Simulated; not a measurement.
# As₂H₃ (doublet): correlated methods under varied settings at distance As1–As2 = 2.191 Å

What do other methods and options give for As₂H₃ (doublet) at this geometry, and how long do they take?

The runs use an electronic-structure code, Gaussian basis; the settings change from run to run.

34 further runs of the same task are left out: 5 for a known fault of the program, 22 that didn't finish, 7 set aside as unsound or not needed.

**1. What is computed**

The geometry derives from a PBE0/def2-TZVP stationary point (not a proven minimum). One bond is set to the value named and the two fragments are kept rigid. No spin-orbit coupling is included. The filled d shell of As may be among the frozen orbitals whatever the setting's name suggests; the logs give the count.

5 atoms, charge 0, spin multiplicity 2.

Atoms are counted from 1 here; the program's logs count them from 0.

Bond lengths: As1–As2 2.191 Å, As1–H3 1.524 Å, As1–H4 1.522 Å, As2–H5 1.528 Å. Angles: As2–As1–H3 95.2°, As2–As1–H4 93.7°, H3–As1–H4 92.9°, As1–As2–H5 90.7°.

Geometry (Å):

```tsv
atom	x (Å)	y (Å)	z (Å)
As1	0.0418	0.0252	1.0858
As2	-0.0174	-0.0369	-1.1035
H3	-1.2986	0.7329	1.2394
H4	-0.5820	-1.3546	1.2389
H5	0.0670	1.4879	-1.1664
```

**2. MP2 on UHF/cc-pVDZ**

The input, in.yaml:

```yaml
crystal:
  periodic: [false, false, false]
  atoms:
    - {symbol: As, position_ang: [0.041840, 0.025199, 1.085835]}
    - {symbol: As, position_ang: [-0.017440, -0.036852, -1.103484]}
    - {symbol: H, position_ang: [-1.298633, 0.732892, 1.239440]}
    - {symbol: H, position_ang: [-0.582044, -1.354598, 1.238867]}
    - {symbol: H, position_ang: [0.067021, 1.487901, -1.166387]}
basis:
  gaussian: {orbitals: cc-pVDZ}
magnetization: {spin_polarized: true, initial_magnetization: 1}
correlation: {method: mp2, electrons: outside_noble_gas}
output: {forces: true}
```

Run with:

```
$ dft run in.yaml --threads 1 --pin off --events-out ev --progress --plain --max-ram 2393MiB
```

Output:

```text
Functional definition: HF
  name "HF"
  cite "Fock, Z. Phys. 61, 126 (1930) doi:10.1007/BF01340294"
  parent pbe
  exchange = exact_x
  correlation = 0
788 factors; integrals over basis functions are off by at most 1.2e-3 eV
mean field evaluation 1: about -121635.5409 eV, gradient 7.9e0 eV
mean field evaluation 2: about -121635.5430 eV, gradient 7.9e0 eV
mean field evaluation 4: about -121636.4308 eV, gradient 1.2e0 eV
mean field evaluation 8: about -121636.4705 eV, gradient 2.8e-3 eV
mean field -121636.47048184 eV, -4470.0578420467 hartree, gradient 5.0e-6 eV, S^2 0.764064; 0 other end points of the search recorded, 0 dependent functions left out
28 core orbitals not correlated: weight in the atoms' cores, before any rotation towards them, 1.000 or more for the frozen orbitals, at most 0.000 for the correlated occupied ones
reference -121636.47048184 eV, -4470.0578420467 hartree; 7, 6 occupied and 34, 35 virtual orbitals, 788 factors
second order -5.56716432 eV of doubles, -0.00000000 eV of singles
the calculation of the forces begins
Total energy: -121642.03764616 eV, -4470.2624315619 hartree
Atom 0 at     0.041840     0.025199     1.085835 Å, force    -0.198702    -0.068938     3.990903 eV/Å
Atom 1 at    -0.017440    -0.036852    -1.103484 Å, force     0.042496     0.056483    -4.207177 eV/Å
Atom 2 at    -1.298633     0.732892     1.239440 Å, force     0.053887     0.047084     0.180828 eV/Å
Atom 3 at    -0.582044    -1.354598     1.238867 Å, force     0.090707     0.008223     0.161664 eV/Å
Atom 4 at     0.067021     1.487901    -1.166387 Å, force     0.011611    -0.042852    -0.126219 eV/Å
Dipole moment:    -0.097500     0.042210     0.070663 e Å
```

It took 5 s on 1 thread of Arm Neoverse V1, shared host.

From the report: ⟨S²⟩ of the determinant 0.764 (pure doublet: 0.75).

**3. HF/cc-pVDZ**

in.yaml, as its differences from that of step 2:

```diff
@@ -11,3 +11,4 @@
 magnetization: {spin_polarized: true, initial_magnetization: 1}
-correlation: {method: mp2, electrons: outside_noble_gas}
-output: {forces: true}
+hamiltonian: {xc: hf}
+accuracy: high
+output: {orbitals: {seedname: orbitals}}
```

Launched as before.

Output:

```text
Functional definition: HF
  name "HF"
  cite "Fock, Z. Phys. 61, 126 (1930) doi:10.1007/BF01340294"
  parent pbe
  exchange = exact_x
  correlation = 0
1510 factors; integrals over basis functions are off by at most 4.5e-9 eV
mean field evaluation 1: about -121635.5289 eV, gradient 7.9e0 eV
mean field evaluation 2: about -121635.5409 eV, gradient 7.9e0 eV
mean field evaluation 4: about -121636.4309 eV, gradient 1.2e0 eV
mean field evaluation 8: about -121636.4707 eV, gradient 6.2e-3 eV
mean field -121636.47066914 eV, -4470.0578489298 hartree, gradient 5.7e-8 eV, S^2 0.764064; 0 other end points of the search recorded, 0 dependent functions left out
reference -121636.47066914 eV, -4470.0578489298 hartree; 35, 34 occupied and 34, 35 virtual orbitals, 1510 factors
Total energy: -121636.47066914 eV, -4470.0578489298 hartree
```

It took 4.3 s on 1 thread of Arm Neoverse V1, shared host.

From the report: ⟨S²⟩ of the determinant 0.764 (pure doublet: 0.75).

**4. CISD/STO-3G**

in.yaml, as its differences from that of step 3:

```diff
@@ -9,6 +9,4 @@
 basis:
-  gaussian: {orbitals: cc-pVDZ}
-magnetization: {spin_polarized: true, initial_magnetization: 1}
-hamiltonian: {xc: hf}
-accuracy: high
-output: {orbitals: {seedname: orbitals}}
+  gaussian: {orbitals: STO-3G}
+magnetization: {spin_polarized: false, initial_magnetization: 1}
+correlation: {active_space: {ras: {orbitals: [6, 1, 4], electrons: 13, max_holes: 2, max_particles: 2}, fixed_orbitals: true}}
```

Same command.

Output:

```text
Functional definition: HF
  name "HF"
  cite "Fock, Z. Phys. 61, 126 (1930) doi:10.1007/BF01340294"
  parent pbe
  exchange = exact_x
  correlation = 0
400 factors; integrals over basis functions are off by at most 1.6e-5 eV
mean field evaluation 1: about -120281.8970 eV, gradient 6.2e0 eV
mean field evaluation 2: about -120281.9083 eV, gradient 6.2e0 eV
mean field evaluation 4: about -120282.3016 eV, gradient 3.9e-1 eV
mean field evaluation 8: about -120282.3033 eV, gradient 1.9e-6 eV
mean field -120282.30334739 eV, -4420.2931177430 hartree, gradient 2.7e-6 eV, S^2 0.750000; 0 other end points of the search recorded, 0 dependent functions left out
reference -120282.30334739 eV, -4420.2931177430 hartree; 35, 34 occupied and 4, 5 virtual orbitals, 400 factors
state -120284.35463999 eV, -4420.3685013558 hartree
Total energy: -120284.35463999 eV, -4420.3685013558 hartree
```

Wall time 0.48 s (1 thread of Arm Neoverse V1, shared host).

From the report: 1,631 determinants.

**5. CISD/cc-pVDZ**

in.yaml, as its differences from that of step 4:

```diff
@@ -9,4 +9,5 @@
 basis:
-  gaussian: {orbitals: STO-3G}
+  gaussian: {orbitals: cc-pVDZ}
 magnetization: {spin_polarized: false, initial_magnetization: 1}
-correlation: {active_space: {ras: {orbitals: [6, 1, 4], electrons: 13, max_holes: 2, max_particles: 2}, fixed_orbitals: true}}
+correlation: {active_space: {ras: {orbitals: [6, 1, 34], electrons: 13, max_holes: 2, max_particles: 2}, fixed_orbitals: true}}
+scf: {lower_state_search: off}
```

Launched as before.

Output:

```text
Functional definition: HF
  name "HF"
  cite "Fock, Z. Phys. 61, 126 (1930) doi:10.1007/BF01340294"
  parent pbe
  exchange = exact_x
  correlation = 0
these checks for a lower state are left out or cut short: stability, starts, cluster_reference, orbital_swaps, neighbouring_geometries, increment
788 factors; integrals over basis functions are off by at most 1.2e-3 eV
mean field evaluation 1: about -121635.5348 eV, gradient 1.0e1 eV
mean field evaluation 2: about -121635.5369 eV, gradient 1.0e1 eV
mean field evaluation 4: about -121636.3405 eV, gradient 1.5e0 eV
mean field evaluation 8: about -121636.3588 eV, gradient 5.6e-4 eV
mean field -121636.35877197 eV, -4470.0537367848 hartree, gradient 1.5e-6 eV, S^2 0.750000; 0 other end points of the search recorded, 0 dependent functions left out
reference -121636.35877197 eV, -4470.0537367848 hartree; 35, 34 occupied and 34, 35 virtual orbitals, 788 factors
state -121642.46195185 eV, -4470.2780245085 hartree
Total energy: -121642.46195185 eV, -4470.2780245085 hartree
Checks for a lower state left out: stability, starts, cluster_reference, orbital_swaps, neighbouring_geometries, increment
```

Wall time 5 s (1 thread of Arm Neoverse V1, shared host).

From the report: 108,671 determinants.

**6. CCSD(T) on ROHF/cc-pVDZ**

in.yaml, as its differences from that of step 5:

```diff
@@ -11,3 +11,3 @@
 magnetization: {spin_polarized: false, initial_magnetization: 1}
-correlation: {active_space: {ras: {orbitals: [6, 1, 34], electrons: 13, max_holes: 2, max_particles: 2}, fixed_orbitals: true}}
-scf: {lower_state_search: off}
+correlation: {method: ccsd_t, electrons: outside_noble_gas}
+scf: {lower_state_search: full}
```

Same command.

Output, cut to the lines that bear on the results:

```text
Functional definition: HF
  name "HF"
  cite "Fock, Z. Phys. 61, 126 (1930) doi:10.1007/BF01340294"
  parent pbe
[...]
788 factors; integrals over basis functions are off by at most 1.2e-3 eV
[...]
mean field -121636.35877197 eV, -4470.0537367848 hartree, gradient 1.5e-6 eV, S^2 0.750000; 6 other end points of the search recorded, 0 dependent functions left out
28 core orbitals not correlated: weight in the atoms' cores, before any rotation towards them, 1.000 or more for the frozen orbitals, at most 0.000 for the correlated occupied ones
reference -121636.35877197 eV, -4470.0537367848 hartree; 7, 6 occupied and 34, 35 virtual orbitals, 788 factors
second order -5.62632186 eV of doubles, -0.06389270 eV of singles
cycle   1  -6.43002971 eV  change   -7.4e-1 eV  update   7.2e-2
[...]
cycle  12  -6.72329357 eV  change    1.6e-6 eV  update   5.9e-6
perturbative correction -0.19109276 eV, -0.0070225293 hartree
Total energy: -121643.27315831 eV, -4470.3078357958 hartree
```

Run time: 9 s. Hardware: 1 thread of Arm Neoverse V1, shared host.

From the report: correlation -6.9144 eV; T1 0.019; largest double amplitude 0.04.

**7. CCSD/6-31G**

in.yaml, as its differences from that of step 6:

```diff
@@ -9,5 +9,6 @@
 basis:
-  gaussian: {orbitals: cc-pVDZ}
-magnetization: {spin_polarized: false, initial_magnetization: 1}
-correlation: {method: ccsd_t, electrons: outside_noble_gas}
-scf: {lower_state_search: full}
+  gaussian: {orbitals: 6-31G}
+magnetization: {spin_polarized: true, initial_magnetization: 1}
+hamiltonian: {xc: {name: B3LYP}}
+correlation: {method: ccsd, electrons: outside_noble_gas, diis_vectors: 1}
+output: {forces: true}
```

Launched as before.

Output, cut to the lines that bear on the results:

```text
Functional definition: B3LYP
  name "B3LYP"
  cite "Stephens, Devlin, Chabalowski & Frisch, J. Phys. Chem. 98, 11623 (1994) doi:10.1021/j100096a001"
  cite "Becke, Phys. Rev. A 38, 3098 (1988) doi:10.1103/PhysRevA.38.3098"
  cite "Lee, Yang & Parr, Phys. Rev. B 37, 785 (1988) doi:10.1103/PhysRevB.37.785"
  cite "Vosko, Wilk & Nusair, Can. J. Phys. 58, 1200 (1980) doi:10.1139/p80-159"
[...]
601 factors; integrals over basis functions are off by at most 4.5e-4 eV
[...]
mean field -121712.66645570 eV, -4472.8579924385 hartree, gradient 4.0e-6 eV, S^2 0.751972; 0 other end points of the search recorded, 0 dependent functions left out
28 core orbitals not correlated: weight in the atoms' cores, before any rotation towards them, 0.999 or more for the frozen orbitals, at most 0.001 for the correlated occupied ones
reference -121617.57895719 eV, -4469.3635913209 hartree; 7, 6 occupied and 29, 30 virtual orbitals, 601 factors
second order -2.95840762 eV of doubles, -0.26573441 eV of singles
cycle   1  -3.67427905 eV  change   -4.6e-1 eV  update   5.9e-2
[...]
cycle  17  -3.89758431 eV  change    2.5e-7 eV  update   1.1e-6
[...]
Total energy: -121621.47654150 eV, -4469.5068249023 hartree
Atom 0 at     0.041840     0.025199     1.085835 Å, force     0.123510    -0.077538     4.816387 eV/Å
Atom 1 at    -0.017440    -0.036852    -1.103484 Å, force     0.193600    -0.347392    -5.374188 eV/Å
Atom 2 at    -1.298633     0.732892     1.239440 Å, force    -0.323187     0.341830     0.442426 eV/Å
Atom 3 at    -0.582044    -1.354598     1.238867 Å, force    -0.019307    -0.398369     0.403735 eV/Å
Atom 4 at     0.067021     1.487901    -1.166387 Å, force     0.025385     0.481469    -0.288359 eV/Å
Dipole moment:    -0.171286     0.067979     0.096676 e Å
```

Run time: 10 s. Hardware: 1 thread of Arm Neoverse V1, shared host.

From the report: ⟨S²⟩ of the determinant 0.752 (pure doublet: 0.75); correlation -3.8976 eV; T1 0.019; largest double amplitude 0.05. The orbitals are Kohn-Sham ones, so correlation energy and T1 don't compare with those on Hartree-Fock orbitals.

**8. All runs side by side**

Where basis and cores are those of an earlier UCCSDT(Q)/cc-pVDZ run (-121643.3135 eV), and the state is the same kind, the miss against it is given.

```tsv
level	correlated	functions	energy (eV)	from UCCSDT(Q) (meV)	time
MP2 on UHF/cc-pVDZ	outside noble gas	69	-121642.0376	1275.9	5 s
HF/cc-pVDZ		69	-121636.4707	6842.9	4.3 s
CISD/STO-3G	outside noble gas	39	-120284.3546		0.48 s
CISD/cc-pVDZ	outside noble gas	69	-121642.4620	851.6	5 s
CCSD(T) on ROHF/cc-pVDZ	outside noble gas	69	-121643.2732	40.4	9 s
CCSD/6-31G (on B3LYP orbitals)	outside noble gas	64	-121621.4765		10 s
```

**9. What came out**

| quantity | value |
| --- | --- |
| runs | 6 |
| quickest | CISD/STO-3G, 0.48 s |
| slowest | CCSD/6-31G (on B3LYP orbitals), 10 s |

In words: Total energies in different bases, with other cores or another treatment of relativity can't be set against each other. CCSD/6-31G (on B3LYP orbitals) took 21 times as long as CISD/STO-3G; the jobs differ in more than the method. Among the correlated runs with a miss given, it spans +40 to +1276 meV. Hartree-Fock, CASSCF and CASCI lack dynamic correlation by design.
